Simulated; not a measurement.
**RbCaH3 (Pm-3m): comparison of functionals at one structure from a Python script**

How far apart do the functionals lie for RbCaH3 (Pm-3m) at one structure? A script is to give a comparison of functionals at one structure; the system is RbCaH3 (Pm-3m).

Program: an electronic-structure code, driven from Python. The levels of theory stand in the script. These are calculated values, not measurements.

**1. Starting point**

It takes space group Pm-3m (No. 221, cubic). Conventional cell: a = 4.547 Å, b = 4.547 Å, c = 4.547 Å, α = 90.00°, β = 90.00°, γ = 90.00°. Rb (site symmetry m-3m) has 12 H at 3.22 Å in its first shell of neighbours. Around Ca (site symmetry m-3m) lie 6 H at 2.27 Å. Around H (site symmetry 4/mmm) lie 2 Ca at 2.27 Å and 4 Rb at 3.22 Å.

No structure file is read: the coordinates are typed or built in the script.

**2. Script**

Input file rbcah3.py:

```python
'''One structure of RbCaH3 under several functionals.'''

import csv

import dft as az


def main() -> None:
    system = (
        az.Lattice.cubic(4.547)
        .space_group(221)
        .atom('Rb', (0.0, 0.0, 0.0))
        .atom('Ca', (0.5, 0.5, 0.5))
        .atom('H', (0.0, 0.5, 0.5))
    )

    calc = system.calculation().kpoints(mesh=(4, 4, 4)).occupations('Fixed').stress().band_table()

    rows = []
    for value in ['r2scan', 'lda', 'pbesol']:
        r = calc.functional(value).run(threads=1).report
        rows.append((value, r['free_energy_ev'] / len(r['lattice']['sites']), r['n_iterations'], sum(r['stress_gpa'][i][i] for i in range(3)) / 3, r['gap_by_band_count_ev'], r['n_kpoints']))

    with open('xc.csv', 'w', newline='') as handle:
        writer = csv.writer(handle)
        writer.writerow(['functional', 'F/atom (eV)', 'iterations', 'P (GPa)', 'gap by band count (eV)', 'k-points'])
        writer.writerows([round(v, 5) if isinstance(v, float) else v for v in row] for row in rows)
    print(open('xc.csv').read())


if __name__ == '__main__':
    main()
```

**3. Launch**

The run is started by

```bash
$ python rbcah3.py
```

What it wrote:

```text
DeckWarning: basis.ecutwfc = 500 eV, auto-derived from the records' recommended cutoffs: set by Rb (their level for a meta-GGA)
DeckWarning: basis.ecutwfc = 420 eV, auto-derived from the records' recommended cutoffs: set by Rb (normal level)
functional,F/atom (eV),iterations,P (GPa),gap by band count (eV),k-points
r2scan,-1029.99767,6,-0.52025,3.78298,10
lda,-998.45744,6,-2.40038,2.93278,10
pbesol,-1011.92063,6,-1.18162,3.09181,10
```

(Warnings from the package without file and line.)

It took 6.5 s on 1 thread of Arm Neoverse V1, shared host; peak memory 0.56 GiB.

**4. Run by run**

From the records of these 3 runs:

```
run  functional  energy (eV/atom)  pressure (GPa)  gap on the mesh (eV)  SCF cycles  CPU time (s)
  1      r2scan        -1029.9977           -0.52                  3.78           6           3.5
  2         lda         -998.4574           -2.40                  2.93           6          0.96
  3      pbesol        -1011.9206           -1.18                  3.09           6           1.1
```

Totals hang on method, basis and potentials, so only like runs compare.

**5. What came out**

| quantity | value |
| --- | --- |
| runs compared | 3 |
| pressure at this cell | -2.4 (lda) to -0.5 GPa (r2scan) |
| gap on the mesh | 2.93 (lda) to 3.78 eV (r2scan) |

From lowest to highest: LDA (-2.4 GPa), PBEsol (-1.2 GPa) and r2SCAN (-0.5 GPa). At a fixed cell a lower pressure usually means a smaller equilibrium volume, so LDA prefers the smallest cell and r2SCAN the largest. Gaps by band count in the reports: r2SCAN 3.78 eV, LDA 2.93 eV and PBEsol 3.09 eV (Kohn-Sham values on this mesh, as a rule under measured gaps). Notes:
- Pressure is positive in compression.
- Gaps and levels are Kohn-Sham values on a finite set of k-points, without spin-orbit coupling.
- Total energies of different functionals can't be compared; pressures, moments and gaps at this one structure can.
